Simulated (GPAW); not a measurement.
The system is HfB.

```
CELL_PARAMETERS angstrom
0.00000 2.31000 2.31000
2.31000 0.00000 2.31000
2.31000 2.31000 0.00000
ATOMIC_POSITIONS crystal
Hf 0.50000 0.50000 0.50000
B 0.00000 0.00000 0.00000
```

```yaml
Program: GPAW 26.7.0
Task: relaxation of cell and atoms
Functional: LDA
Potentials_or_basis: the program's PAW data sets (release 1.2.1) made for this functional
Cutoff: 800 eV
Basis: pw
k_mesh: 10 × 10 × 10
Occupations: fermi-dirac, width 0.05 eV
Spin: no spin polarisation
```

At the start: pressure 19.8 GPa; volume 12.33 Å³/atom.

Question: How do energy, volume and symmetry change on relaxing?

Answer: Over 4 steps the energy falls by 65.0 meV/atom and the volume is 13.45 Å³/atom (+9.1 %); space group Fm-3m (No. 225, to 0.05 Å).

Step by step:
```csv
step,energy change (eV),largest force (eV/Å),pressure (GPa),volume (Å³)
1,0.0000,0.0000,19.78,24.65
2,-0.0796,0.0000,11.66,25.47
3,-0.1297,0.0000,0.82,26.80
4,-0.1300,0.0000,0.04,26.91
```

Final structure:
```
Hf B
1.0
     0.00000    2.37836    2.37836
     2.37836    0.00000    2.37836
     2.37836    2.37836    0.00000
Hf B
1 1
Cartesian
  2.3784 2.3784 2.3784
  0.0000 0.0000 0.0000
```

Caveat: the real-space grid changes only in steps as the cell moves.

Time and hardware: the LDA cell relaxation behind this (2 atoms in its input) needed 73 s on one thread of Arm Neoverse V2. The host was shared with other jobs, which can slow a run.
